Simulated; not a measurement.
**C₂H₇BFN: a spread of methods and bases**

How do the results and run time of C₂H₇BFN respond when the settings are drawn wide?

The runs use an electronic-structure code, Gaussian basis; the settings change from run to run.

### Step 1. The molecule

An earlier PBE0-D4 in a triple-zeta def2 set relaxation fixed the geometry.

SMILES `CCB(N)F`, 12 atoms, charge 0, spin multiplicity 1.

Atoms are counted from 1 here; the program's logs count them from 0.

Bond lengths: C1–C2 1.529 Å, C1–H6 1.092 Å, C1–H7 1.093 Å, C1–H8 1.092 Å, C2–B3 1.571 Å, C2–H9 1.098 Å, C2–H10 1.095 Å, B3–N4 1.396 Å, B3–F5 1.348 Å, N4–H11 1.006 Å, N4–H12 1.003 Å. Angles: C2–C1–H6 111.0°, C2–C1–H7 111.3°, C2–C1–H8 111.7°, H6–C1–H7 107.3°, H6–C1–H8 107.8°, H7–C1–H8 107.5°, C1–C2–B3 113.3°, C1–C2–H9 108.9°, C1–C2–H10 110.3°, B3–C2–H9 107.3°, B3–C2–H10 110.9°, H9–C2–H10 105.7°, C2–B3–N4 124.5°, C2–B3–F5 118.6°, N4–B3–F5 116.9°, B3–N4–H11 122.6°, B3–N4–H12 122.9°, H11–N4–H12 114.6°.

### Step 2. LC-wPBE/ANO-RCC-VTZP

Input file in.yaml:

```yaml
crystal:
  periodic: [false, false, false]
  atoms:
    - {symbol: C, position_ang: [-1.660602, 0.141909, -0.249599]}
    - {symbol: C, position_ang: [-0.300502, -0.534565, -0.422484]}
    - {symbol: B, position_ang: [0.907188, 0.379908, -0.005730]}
    - {symbol: N, position_ang: [1.944066, -0.017911, 0.840389]}
    - {symbol: F, position_ang: [0.965447, 1.635359, -0.493004]}
    - {symbol: H, position_ang: [-1.702496, 1.083882, -0.800422]}
    - {symbol: H, position_ang: [-1.861169, 0.369710, 0.800669]}
    - {symbol: H, position_ang: [-2.474729, -0.491541, -0.609406]}
    - {symbol: H, position_ang: [-0.163727, -0.794601, -1.480636]}
    - {symbol: H, position_ang: [-0.276741, -1.484198, 0.121858]}
    - {symbol: H, position_ang: [2.713568, 0.585976, 1.074286]}
    - {symbol: H, position_ang: [1.986697, -0.929227, 1.257879]}
basis:
  gaussian: {orbitals: ANO-RCC-VTZP}
hamiltonian: {xc: {name: LC-wPBE}}
```

On the command line:

```sh
dft run in.yaml --threads 4 --pin off --events-out ev --progress --plain --max-ram 10444MiB
```

What it wrote:

```text
Functional definition: LC-wPBE
  name "LC-wPBE"
  cite "Vydrov & Scuseria, J. Chem. Phys. 125, 234109 (2006) doi:10.1063/1.2409292"
  cite "Heyd & Scuseria, J. Chem. Phys. 120, 7274 (2004) doi:10.1063/1.1668634"
  cite "Ernzerhof & Perdew, J. Chem. Phys. 109, 3313 (1998) doi:10.1063/1.476928"
  cite "Perdew, Burke & Ernzerhof, Phys. Rev. Lett. 77, 3865 (1996) doi:10.1103/PhysRevLett.77.3865"
  parent pbe
  parameter omega = 0.4/bohr
  exchange = pbe_x_sr(omega) + exact_x_lr(omega)
  correlation = pbe_c
1557 factors; their error is unknown
605 factors; integrals over basis functions are off by at most 2.2e-5 eV
mean field evaluation 1: about -7071.5147 eV, gradient 6.0e1 eV
mean field evaluation 2: about -7074.1711 eV, gradient 4.8e1 eV
mean field evaluation 4: about -7078.0461 eV, gradient 2.2e0 eV
mean field evaluation 8: about -7078.0592 eV, gradient 1.9e-1 eV
mean field evaluation 16: about -7078.0265 eV, gradient 1.1e-4 eV
mean field -7078.02647870 eV, -260.1126754335 hartree, gradient 3.2e-5 eV, S^2 0.000000; 0 other end points of the search recorded, 0 dependent functions left out
reference -7078.02647871 eV, -260.1126754339 hartree; 20, 20 occupied and 228, 228 virtual orbitals, 1557 factors
Total energy: -7078.02647871 eV, -260.1126754339 hartree
Relativity: scalar
```

Run time: 5.5 s. Hardware: 4 threads of Arm Neoverse V2, shared host; peak memory 0.67 GiB.

### Step 3. CAM-B3LYP/def2-TZVPP

This run has unrestricted orbitals, density fitting with cc-pVTZ-jkfit, D3(BJ) with three-body dispersion, the search for lower states set to full.

Edit in.yaml of step 2 so:

```diff
@@ -16,3 +16,6 @@
 basis:
-  gaussian: {orbitals: ANO-RCC-VTZP}
-hamiltonian: {xc: {name: LC-wPBE}}
+  gaussian: {orbitals: def2-TZVPP, fitting: {mean_field: cc-pVTZ-jkfit}}
+magnetization: {spin_polarized: true, initial_magnetization: 0}
+hamiltonian: {xc: {name: CAM-B3LYP}, dispersion: d3bjatm}
+scf: {lower_state_search: full}
+output: {forces: true}
```

The command is unchanged.

What it wrote (excerpt; [...] marks lines left out):

```text
Functional definition: CAM-B3LYP
  name "CAM-B3LYP"
  cite "Yanai, Tew & Handy, Chem. Phys. Lett. 393, 51 (2004) doi:10.1016/j.cplett.2004.06.011"
  cite "Iikura, Tsuneda, Yanai & Hirao, J. Chem. Phys. 115, 3540 (2001) doi:10.1063/1.1383587"
  cite "Becke, Phys. Rev. A 38, 3098 (1988) doi:10.1103/PhysRevA.38.3098"
  cite "Lee, Yang & Parr, Phys. Rev. B 37, 785 (1988) doi:10.1103/PhysRevB.37.785"
  cite "Vosko, Wilk & Nusair, Can. J. Phys. 58, 1200 (1980) doi:10.1139/p80-159"
[...]
  # Exact exchange under (alpha + beta erf(omega r))/r, Becke's under what is left of 1/r.
[...]
605 factors; integrals over basis functions are off by at most 8.3e-1 eV
605 factors; integrals over basis functions are off by at most 7.3e-7 eV
[...]
mean field -7074.78484869 eV, -259.9935477279 hartree, gradient 3.7e-5 eV, S^2 0.000000; 0 other end points of the search recorded, 0 dependent functions left out
[...]
Atom 2 at     0.907188     0.379908    -0.005730 Å, force     0.019301    -0.089131     0.052500 eV/Å
Atom 3 at     1.944066    -0.017911     0.840389 Å, force    -0.023425     0.023428    -0.030465 eV/Å
Atom 4 at     0.965447     1.635359    -0.493004 Å, force    -0.007435     0.002664    -0.004091 eV/Å
Atom 5 at    -1.702496     1.083882    -0.800422 Å, force     0.002948    -0.080867     0.045982 eV/Å
Atom 6 at    -1.861169     0.369710     0.800669 Å, force     0.013244    -0.018895    -0.085768 eV/Å
Atom 7 at    -2.474729    -0.491541    -0.609406 Å, force     0.070457     0.057130     0.033084 eV/Å
Atom 8 at    -0.163727    -0.794601    -1.480636 Å, force    -0.014977     0.020752     0.096469 eV/Å
Atom 9 at    -0.276741    -1.484198     0.121858 Å, force     0.000024     0.085746    -0.042912 eV/Å
Atom 10 at     2.713568     0.585976     1.074286 Å, force    -0.024907    -0.014359    -0.009745 eV/Å
Atom 11 at     1.986697    -0.929227     1.257879 Å, force    -0.001551     0.021188    -0.008426 eV/Å
Dipole moment:     0.183235    -0.337256     0.244414 e Å
```

Run time: 4.4 s. Hardware: 4 threads of Arm Neoverse V2, shared host; peak memory 0.78 GiB.

Largest force 0.144 eV/Å, dipole 2.19 D, ⟨S²⟩ 0.000.

### Step 4. r2SCANh/def2-mTZVPP

Set apart from the defaults: atoms shaken by 0.03 Å, high accuracy.

Input file in.yaml:

```yaml
crystal:
  periodic: [false, false, false]
  atoms:
    - {symbol: C, position_ang: [-1.667648, 0.142798, -0.315969]}
    - {symbol: C, position_ang: [-0.288872, -0.531571, -0.407726]}
    - {symbol: B, position_ang: [0.963941, 0.384550, 0.004003]}
    - {symbol: N, position_ang: [1.928446, -0.017594, 0.834223]}
    - {symbol: F, position_ang: [1.005348, 1.666065, -0.499700]}
    - {symbol: H, position_ang: [-1.731848, 1.111018, -0.783884]}
    - {symbol: H, position_ang: [-1.855551, 0.371251, 0.812720]}
    - {symbol: H, position_ang: [-2.431553, -0.458476, -0.605016]}
    - {symbol: H, position_ang: [-0.191138, -0.781081, -1.476688]}
    - {symbol: H, position_ang: [-0.328160, -1.487941, 0.147257]}
    - {symbol: H, position_ang: [2.716612, 0.588571, 1.081259]}
    - {symbol: H, position_ang: [1.994334, -0.942862, 1.256361]}
basis:
  gaussian: {orbitals: def2-mTZVPP}
hamiltonian: {xc: {name: r2SCANh}}
accuracy: high
output: {forces: true}
```

The command is unchanged.

What it wrote (excerpt; [...] marks lines left out):

```text
Functional definition: r2SCANh
  name "r2SCANh"
  cite "Bursch, Neugebauer, Ehlert & Grimme, J. Chem. Phys. 156, 134105 (2022) doi:10.1063/5.0086040"
  cite "Furness, Kaplan, Ning, Perdew & Sun, J. Phys. Chem. Lett. 11, 8208 (2020) doi:10.1021/acs.jpclett.0c02405"
  cite "Furness, Kaplan, Ning, Perdew & Sun, J. Phys. Chem. Lett. 11, 9248 (2020) doi:10.1021/acs.jpclett.0c03077"
  parent r2scan
[...]
3106 factors; integrals over basis functions are off by at most 2.2e-8 eV
[...]
mean field -7072.87463332 eV, -259.9233486080 hartree, gradient 5.9e-8 eV, S^2 0.000000; 0 other end points of the search recorded, 0 dependent functions left out
[...]
reference -7072.87463416 eV, -259.9233486386 hartree; 20, 20 occupied and 120, 120 virtual orbitals, 3106 factors
Total energy: -7072.87463416 eV, -259.9233486386 hartree
[...]
Atom 2 at     0.963941     0.384550     0.004003 Å, force    -3.069243     0.983733    -2.027394 eV/Å
Atom 3 at     1.928446    -0.017594     0.834223 Å, force     2.976889    -0.741432     2.176489 eV/Å
Atom 4 at     1.005348     1.666065    -0.499700 Å, force     0.106924    -0.896401     0.362491 eV/Å
Atom 5 at    -1.731848     1.111018    -0.783884 Å, force     0.150848     0.246008    -0.488748 eV/Å
Atom 6 at    -1.855551     0.371251     0.812720 Å, force     0.095896    -0.320021    -1.758616 eV/Å
Atom 7 at    -2.431553    -0.458476    -0.605016 Å, force    -2.277937    -1.875801    -1.125085 eV/Å
Atom 8 at    -0.191138    -0.781081    -1.476688 Å, force     0.358928    -0.218397     0.144760 eV/Å
Atom 9 at    -0.328160    -1.487941     0.147257 Å, force     0.173578     0.360003    -0.237547 eV/Å
Atom 10 at     2.716612     0.588571     1.081259 Å, force    -0.554688    -0.444697    -0.180823 eV/Å
Atom 11 at     1.994334    -0.942862     1.256361 Å, force    -0.181355     0.623477    -0.348400 eV/Å
Dipole moment:     0.246273    -0.369579     0.284318 e Å
```

It took 8 s on 4 threads of Arm Neoverse V2, shared host; peak memory 0.7 GiB.

Largest force 5.053 eV/Å, dipole 2.53 D.

### Step 5. wPBEh/aug-pcseg-2

Set apart from the defaults: atoms shaken by 0.08 Å.

Input file in.yaml:

```yaml
crystal:
  periodic: [false, false, false]
  atoms:
    - {symbol: C, position_ang: [-1.541749, 0.133079, -0.130506]}
    - {symbol: C, position_ang: [-0.263387, -0.486108, -0.375315]}
    - {symbol: B, position_ang: [0.977851, 0.339727, 0.030670]}
    - {symbol: N, position_ang: [2.027224, -0.185798, 0.842655]}
    - {symbol: F, position_ang: [0.872425, 1.748316, -0.515181]}
    - {symbol: H, position_ang: [-1.697901, 1.053206, -0.825009]}
    - {symbol: H, position_ang: [-1.806325, 0.266475, 0.705356]}
    - {symbol: H, position_ang: [-2.533873, -0.436773, -0.752880]}
    - {symbol: H, position_ang: [-0.186397, -0.842201, -1.585621]}
    - {symbol: H, position_ang: [-0.407721, -1.519180, 0.154777]}
    - {symbol: H, position_ang: [2.829804, 0.447154, 0.971409]}
    - {symbol: H, position_ang: [1.981383, -0.944974, 1.126721]}
basis:
  gaussian: {orbitals: aug-pcseg-2}
hamiltonian: {xc: {name: wPBEh}}
output: {forces: true}
```

The command is unchanged.

What it wrote (excerpt; [...] marks lines left out):

```text
Functional definition: wPBEh
  name "wPBEh"
  cite "Heyd, Scuseria & Ernzerhof, J. Chem. Phys. 118, 8207 (2003) doi:10.1063/1.1564060"
  cite "Krukau, Vydrov, Izmaylov & Scuseria, J. Chem. Phys. 125, 224106 (2006) doi:10.1063/1.2404663"
  cite "Heyd & Scuseria, J. Chem. Phys. 120, 7274 (2004) doi:10.1063/1.1668634"
  cite "Ernzerhof & Perdew, J. Chem. Phys. 109, 3313 (1998) doi:10.1063/1.476928"
  cite "Perdew, Burke & Ernzerhof, Phys. Rev. Lett. 77, 3865 (1996) doi:10.1103/PhysRevLett.77.3865"
  parent pbe
[...]
1414 factors; their error is unknown
186 factors; integrals over basis functions are off by at most 1.6e-6 eV
[...]
mean field -7065.92455172 eV, -259.6679378201 hartree, gradient 3.5e-5 eV, S^2 0.000000; 0 other end points of the search recorded, 0 dependent functions left out
[...]
Atom 2 at     0.977851     0.339727     0.030670 Å, force     0.013311     2.122822    -0.671544 eV/Å
Atom 3 at     2.027224    -0.185798     0.842655 Å, force     0.325533    18.873439    -7.650154 eV/Å
Atom 4 at     0.872425     1.748316    -0.515181 Å, force     1.162255    -3.591465     1.786720 eV/Å
Atom 5 at    -1.697901     1.053206    -0.825009 Å, force     0.649182    -0.769711     1.813913 eV/Å
Atom 6 at    -1.806325     0.266475     0.705356 Å, force    -3.551520     2.062676    11.836529 eV/Å
Atom 7 at    -2.533873    -0.436773    -0.752880 Å, force     2.776686     0.768068     2.154106 eV/Å
Atom 8 at    -0.186397    -0.842201    -1.585621 Å, force     0.025949     1.173096     3.202684 eV/Å
Atom 9 at    -0.407721    -1.519180     0.154777 Å, force     1.173276     1.445766    -0.782238 eV/Å
Atom 10 at     2.829804     0.447154     0.971409 Å, force    -0.593157    -1.255095     0.336297 eV/Å
Atom 11 at     1.981383    -0.944974     1.126721 Å, force    -0.422151   -16.020291     6.211707 eV/Å
Dipole moment:     0.258536    -0.412005     0.270916 e Å
```

Run time: 8.5 s. Hardware: 4 threads of Arm Neoverse V2, shared host; peak memory 1.6 GiB.

Largest force 20.368 eV/Å, dipole 2.67 D.

### Step 6. SPW92/def2-mTZVPP

Options: unrestricted orbitals.

Input file in.yaml:

```yaml
crystal:
  periodic: [false, false, false]
  atoms:
    - {symbol: C, position_ang: [-1.660602, 0.141909, -0.249599]}
    - {symbol: C, position_ang: [-0.300502, -0.534565, -0.422484]}
    - {symbol: B, position_ang: [0.907188, 0.379908, -0.005730]}
    - {symbol: N, position_ang: [1.944066, -0.017911, 0.840389]}
    - {symbol: F, position_ang: [0.965447, 1.635359, -0.493004]}
    - {symbol: H, position_ang: [-1.702496, 1.083882, -0.800422]}
    - {symbol: H, position_ang: [-1.861169, 0.369710, 0.800669]}
    - {symbol: H, position_ang: [-2.474729, -0.491541, -0.609406]}
    - {symbol: H, position_ang: [-0.163727, -0.794601, -1.480636]}
    - {symbol: H, position_ang: [-0.276741, -1.484198, 0.121858]}
    - {symbol: H, position_ang: [2.713568, 0.585976, 1.074286]}
    - {symbol: H, position_ang: [1.986697, -0.929227, 1.257879]}
basis:
  gaussian: {orbitals: def2-mTZVPP}
magnetization: {spin_polarized: true, initial_magnetization: 0}
hamiltonian: {xc: {name: SPW92}}
```

Launched as before.

What it wrote:

```text
Functional definition: SPW92
  name "SPW92"
  cite "Dirac, Proc. Camb. Phil. Soc. 26, 376 (1930) doi:10.1017/S0305004100016108"
  cite "Slater, Phys. Rev. 81, 385 (1951) doi:10.1103/PhysRev.81.385"
  cite "Perdew & Wang, Phys. Rev. B 45, 13244 (1992) doi:10.1103/PhysRevB.45.13244"
  exchange = slater_x
  correlation = pw_c
1254 factors; their error is unknown
mean field evaluation 1: about -7001.2790 eV, gradient 6.6e1 eV
mean field evaluation 2: about -6969.6628 eV, gradient 1.0e2 eV
mean field evaluation 4: about -7019.0176 eV, gradient 1.1e1 eV
mean field evaluation 8: about -7019.4156 eV, gradient 1.7e-1 eV
mean field evaluation 16: about -7019.3918 eV, gradient 2.6e-4 eV
mean field -7019.39176652 eV, -257.9578895051 hartree, gradient 1.8e-5 eV, S^2 0.000000; 0 other end points of the search recorded, 0 dependent functions left out
reference -7019.39180224 eV, -257.9578908177 hartree; 20, 20 occupied and 120, 120 virtual orbitals, 1254 factors
Total energy: -7019.39180224 eV, -257.9578908177 hartree
```

Run time: 0.8 s. Hardware: 4 threads of Arm Neoverse V2, shared host.

⟨S²⟩ 0.000.

(Continued in part 2 of 2.)
